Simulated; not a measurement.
# C₂H₈BClS: a spread of methods and bases, part 2 of 2

Gaussian basis; the settings change from run to run. Earlier steps stand in the parts before.

## 8. CAM-B3LYP/aug-cc-pVDZ

Options: charge +1, multiplicity 2, atoms shaken by 0.03 Å, D3(BJ) dispersion, relativity set to none.

File in.yaml:

```yaml
crystal:
  periodic: [false, false, false]
  atoms:
    - {symbol: C, position_ang: [-1.542347, -0.003816, -0.597205]}
    - {symbol: B, position_ang: [-0.010557, 0.278615, -0.384139]}
    - {symbol: C, position_ang: [1.103205, -0.822907, -0.522175]}
    - {symbol: S, position_ang: [0.037493, 0.929543, 1.806669]}
    - {symbol: Cl, position_ang: [0.525012, 1.989056, -1.023321]}
    - {symbol: H, position_ang: [-2.135991, 0.913947, -0.336740]}
    - {symbol: H, position_ang: [-1.662185, -0.146447, -1.601028]}
    - {symbol: H, position_ang: [-1.843831, -0.868672, -0.032051]}
    - {symbol: H, position_ang: [1.092639, -1.097779, -1.560368]}
    - {symbol: H, position_ang: [2.107575, -0.507075, -0.169555]}
    - {symbol: H, position_ang: [0.851860, -1.738545, 0.071526]}
    - {symbol: H, position_ang: [0.116518, -0.210781, 2.417101]}
    - {symbol: H, position_ang: [1.364351, 1.147607, 1.903294]}
basis:
  gaussian: {orbitals: aug-cc-pVDZ}
total_charge: 1
magnetization: {spin_polarized: true, initial_magnetization: 1}
hamiltonian: {xc: {name: CAM-B3LYP}, dispersion: d3bj, pseudopotentials: {relativity: none}}
output: {forces: true}
```

On the command line:

```sh
$ dft run in.yaml --threads 4 --pin off --events-out ev --progress --plain --max-ram 10444MiB
```

Log (excerpt; [...] marks lines left out):

```text
Functional definition: CAM-B3LYP
  name "CAM-B3LYP"
  cite "Yanai, Tew & Handy, Chem. Phys. Lett. 393, 51 (2004) doi:10.1016/j.cplett.2004.06.011"
  cite "Iikura, Tsuneda, Yanai & Hirao, J. Chem. Phys. 115, 3540 (2001) doi:10.1063/1.1383587"
  cite "Becke, Phys. Rev. A 38, 3098 (1988) doi:10.1103/PhysRevA.38.3098"
  cite "Lee, Yang & Parr, Phys. Rev. B 37, 785 (1988) doi:10.1103/PhysRevB.37.785"
  cite "Vosko, Wilk & Nusair, Can. J. Phys. 58, 1200 (1980) doi:10.1139/p80-159"
[...]
  # Exact exchange under (alpha + beta erf(omega r))/r, Becke's under what is left of 1/r.
[...]
1921 factors; integrals over basis functions are off by at most 1.0e-3 eV
877 factors; integrals over basis functions are off by at most 1.3e-5 eV
[...]
mean field -26229.23774565 eV, -963.9067083366 hartree, gradient 4.2e-8 eV, S^2 0.754332; 6 other end points of the search recorded, 0 dependent functions left out
[...]
Atom 3 at     0.037493     0.929543     1.806669 Å, force    -0.220310     1.408954    -0.925861 eV/Å
Atom 4 at     0.525012     1.989056    -1.023321 Å, force    -0.306747    -1.032781    -0.137613 eV/Å
Atom 5 at    -2.135991     0.913947    -0.336740 Å, force     0.328180    -0.880654     0.017332 eV/Å
Atom 6 at    -1.662185    -0.146447    -1.601028 Å, force    -0.552657    -0.746832    -3.198172 eV/Å
Atom 7 at    -1.843831    -0.868672    -0.032051 Å, force    -0.116746    -0.531706     0.396365 eV/Å
Atom 8 at     1.092639    -1.097779    -1.560368 Å, force     0.372571    -0.300521    -0.884345 eV/Å
Atom 9 at     2.107575    -0.507075    -0.169555 Å, force    -0.433376     0.045476    -0.481731 eV/Å
Atom 10 at     0.851860    -1.738545     0.071526 Å, force    -0.227199     0.664688    -0.356833 eV/Å
Atom 11 at     0.116518    -0.210781     2.417101 Å, force     0.027689    -1.665087     0.862970 eV/Å
Atom 12 at     1.364351     1.147607     1.903294 Å, force     0.186408     0.100253     0.059615 eV/Å
Dipole moment:     0.108423    -0.290547     0.199552 e Å
```

It took 31 s on 4 threads of Intel Xeon Platinum 8488C, shared host; peak memory 1.3 GiB.

Largest force 3.330 eV/Å, ⟨S²⟩ 0.754.

## 9. BHLYP/def2-TZVPP

This run has charge +1, multiplicity 2, coordinates scaled by 1.05, a point charge of 2.00 e beside it.

File in.yaml:

```yaml
crystal:
  periodic: [false, false, false]
  atoms:
    - {symbol: C, position_ang: [-1.594124, 0.054503, -0.611073]}
    - {symbol: B, position_ang: [0.017367, 0.377621, -0.356853]}
    - {symbol: C, position_ang: [1.140741, -0.840663, -0.496892]}
    - {symbol: S, position_ang: [0.050957, 0.979108, 1.871455]}
    - {symbol: Cl, position_ang: [0.608693, 2.080701, -1.071206]}
    - {symbol: H, position_ang: [-2.285293, 0.937959, -0.371025]}
    - {symbol: H, position_ang: [-1.735976, -0.184518, -1.727629]}
    - {symbol: H, position_ang: [-1.959838, -0.866453, -0.027607]}
    - {symbol: H, position_ang: [1.202016, -1.138693, -1.606908]}
    - {symbol: H, position_ang: [2.200872, -0.534648, -0.181400]}
    - {symbol: H, position_ang: [0.843552, -1.787147, 0.083895]}
    - {symbol: H, position_ang: [0.087484, -0.272956, 2.527107]}
    - {symbol: H, position_ang: [1.444971, 1.158646, 1.983678]}
basis:
  gaussian: {orbitals: def2-TZVPP, point_charges: [{charge: 2.00, position_ang: [6.501, -0.582, -0.669]}]}
total_charge: 1
magnetization: {spin_polarized: true, initial_magnetization: 1}
hamiltonian: {xc: {name: BHLYP}}
output: {forces: true}
```

Launched as before.

Log (excerpt; [...] marks lines left out):

```text
Functional definition: BHLYP
  name "BHLYP"
  cite "Becke, J. Chem. Phys. 98, 1372 (1993) doi:10.1063/1.464304"
  cite "Becke, Phys. Rev. A 38, 3098 (1988) doi:10.1103/PhysRevA.38.3098"
  cite "Lee, Yang & Parr, Phys. Rev. B 37, 785 (1988) doi:10.1103/PhysRevB.37.785"
[...]
1802 factors; their error is unknown
[...]
mean field -26225.48010620 eV, -963.7686176339 hartree, gradient 2.7e-6 eV, S^2 0.759536; 6 other end points of the search recorded, 0 dependent functions left out
[...]
reference -26225.48030181 eV, -963.7686248225 hartree; 29, 28 occupied and 260, 261 virtual orbitals, 1802 factors
Total energy: -26225.48030181 eV, -963.7686248225 hartree
Atom 0 at    -1.594124     0.054503    -0.611073 Å, force    -2.475321     0.047486    -0.937162 eV/Å
Atom 1 at     0.017367     0.377621    -0.356853 Å, force     1.685499    -0.205230     0.636740 eV/Å
[...]
Atom 3 at     0.050957     0.979108     1.871455 Å, force     1.510529    -1.196315     0.410666 eV/Å
Atom 4 at     0.608693     2.080701    -1.071206 Å, force    -0.974613    -1.654548     0.537107 eV/Å
Atom 5 at    -2.285293     0.937959    -0.371025 Å, force     1.337606    -1.408620    -0.316762 eV/Å
Atom 6 at    -1.735976    -0.184518    -1.727629 Å, force     0.557714     0.461461     1.736363 eV/Å
Atom 7 at    -1.959838    -0.866453    -0.027607 Å, force     1.149215     1.510208    -0.664960 eV/Å
Atom 8 at     1.202016    -1.138693    -1.606908 Å, force    -0.129863     0.420243     1.803149 eV/Å
Atom 9 at     2.200872    -0.534648    -0.181400 Å, force    -1.721099    -0.313236    -0.340372 eV/Å
Atom 10 at     0.843552    -1.787147     0.083895 Å, force     0.398973     1.727874    -0.934073 eV/Å
Atom 11 at     0.087484    -0.272956     2.527107 Å, force    -0.121824     1.445204    -0.904813 eV/Å
Atom 12 at     1.444971     1.158646     1.983678 Å, force    -1.773428    -0.185626    -0.067071 eV/Å
Dipole moment:    -0.526650    -0.204367     0.410940 e Å
```

Run time: 25 s. Hardware: 4 threads of Intel Xeon Platinum 8488C, shared host; peak memory 1.7 GiB.

Largest force 2.647 eV/Å, ⟨S²⟩ 0.760.

## 10. r2SCAN50/6-31G*

Set apart from the defaults: the search for lower states set to light.

File in.yaml:

```yaml
crystal:
  periodic: [false, false, false]
  atoms:
    - {symbol: C, position_ang: [-1.518213, 0.051908, -0.581974]}
    - {symbol: B, position_ang: [0.016540, 0.359639, -0.339860]}
    - {symbol: C, position_ang: [1.086420, -0.800632, -0.473230]}
    - {symbol: S, position_ang: [0.048530, 0.932484, 1.782338]}
    - {symbol: Cl, position_ang: [0.579708, 1.981620, -1.020197]}
    - {symbol: H, position_ang: [-2.176469, 0.893294, -0.353358]}
    - {symbol: H, position_ang: [-1.653310, -0.175731, -1.645361]}
    - {symbol: H, position_ang: [-1.866513, -0.825193, -0.026292]}
    - {symbol: H, position_ang: [1.144777, -1.084470, -1.530388]}
    - {symbol: H, position_ang: [2.096068, -0.509189, -0.172762]}
    - {symbol: H, position_ang: [0.803383, -1.702045, 0.079900]}
    - {symbol: H, position_ang: [0.083318, -0.259958, 2.406769]}
    - {symbol: H, position_ang: [1.376163, 1.103472, 1.889217]}
basis:
  gaussian: {orbitals: "6-31G*"}
hamiltonian: {xc: {name: r2SCAN50}}
scf: {lower_state_search: light}
```

Launched as before.

Log (excerpt; [...] marks lines left out):

```text
Functional definition: r2SCAN50
  name "r2SCAN50"
  cite "Bursch, Neugebauer, Ehlert & Grimme, J. Chem. Phys. 156, 134105 (2022) doi:10.1063/5.0086040"
  cite "Furness, Kaplan, Ning, Perdew & Sun, J. Phys. Chem. Lett. 11, 8208 (2020) doi:10.1021/acs.jpclett.0c02405"
  cite "Furness, Kaplan, Ning, Perdew & Sun, J. Phys. Chem. Lett. 11, 9248 (2020) doi:10.1021/acs.jpclett.0c03077"
  parent r2scan
[...]
1017 factors; integrals over basis functions are off by at most 8.1e-4 eV
[...]
mean field -26235.26186622 eV, -964.1280906843 hartree, gradient 7.5e-5 eV, S^2 0.000000; 0 other end points of the search recorded, 0 dependent functions left out
reference -26235.26187104 eV, -964.1280908617 hartree; 29, 29 occupied and 70, 70 virtual orbitals, 1017 factors
Total energy: -26235.26187104 eV, -964.1280908617 hartree
```

It took 1.6 s on 4 threads of Intel Xeon Platinum 8488C, shared host.

## 11. The runs in one table

```
                level  charge  multiplicity               geometry  functions  energy (eV)     time
       PBE/def2-TZVPP      -1             2                relaxed        289   -26227.225      6 s
          BHLYP/6-31G       0             3   shaken, point charge         69   -26227.626    3.8 s
  B2GP-PLYP/6-31++G**       0             1   shaken, point charge        151   -26221.904     15 s
   SVWN5/ANO-RCC-VTZP       1             2  relaxed, point charge        270   -26192.644  3.1 min
         wB97/pcseg-2       0             1                 scaled        270   -26241.295    5.5 s
   r2SCANh/def2-TZVPD       0             1                 scaled        275   -26236.553    3.5 s
CAM-B3LYP/aug-cc-pVDZ       1             2                 shaken        195   -26229.520     31 s
     BHLYP/def2-TZVPP       1             2   scaled, point charge        289   -26225.480     25 s
      r2SCAN50/6-31G*       0             1                relaxed         99   -26235.262    1.6 s
```

## 12. Outcome

The summary covers parts 1 to 2.

| quantity | value |
| --- | --- |
| runs | 9 |
| quickest | r2SCAN50/6-31G*, 1.6 s |
| slowest | SVWN5/ANO-RCC-VTZP, 3.1 min |

In words: The runs differ in state or geometry as well as level, so their energies can't be set against each other. SVWN5/ANO-RCC-VTZP took 116 times as long as r2SCAN50/6-31G*. The jobs differ in tasks and options as well as level.
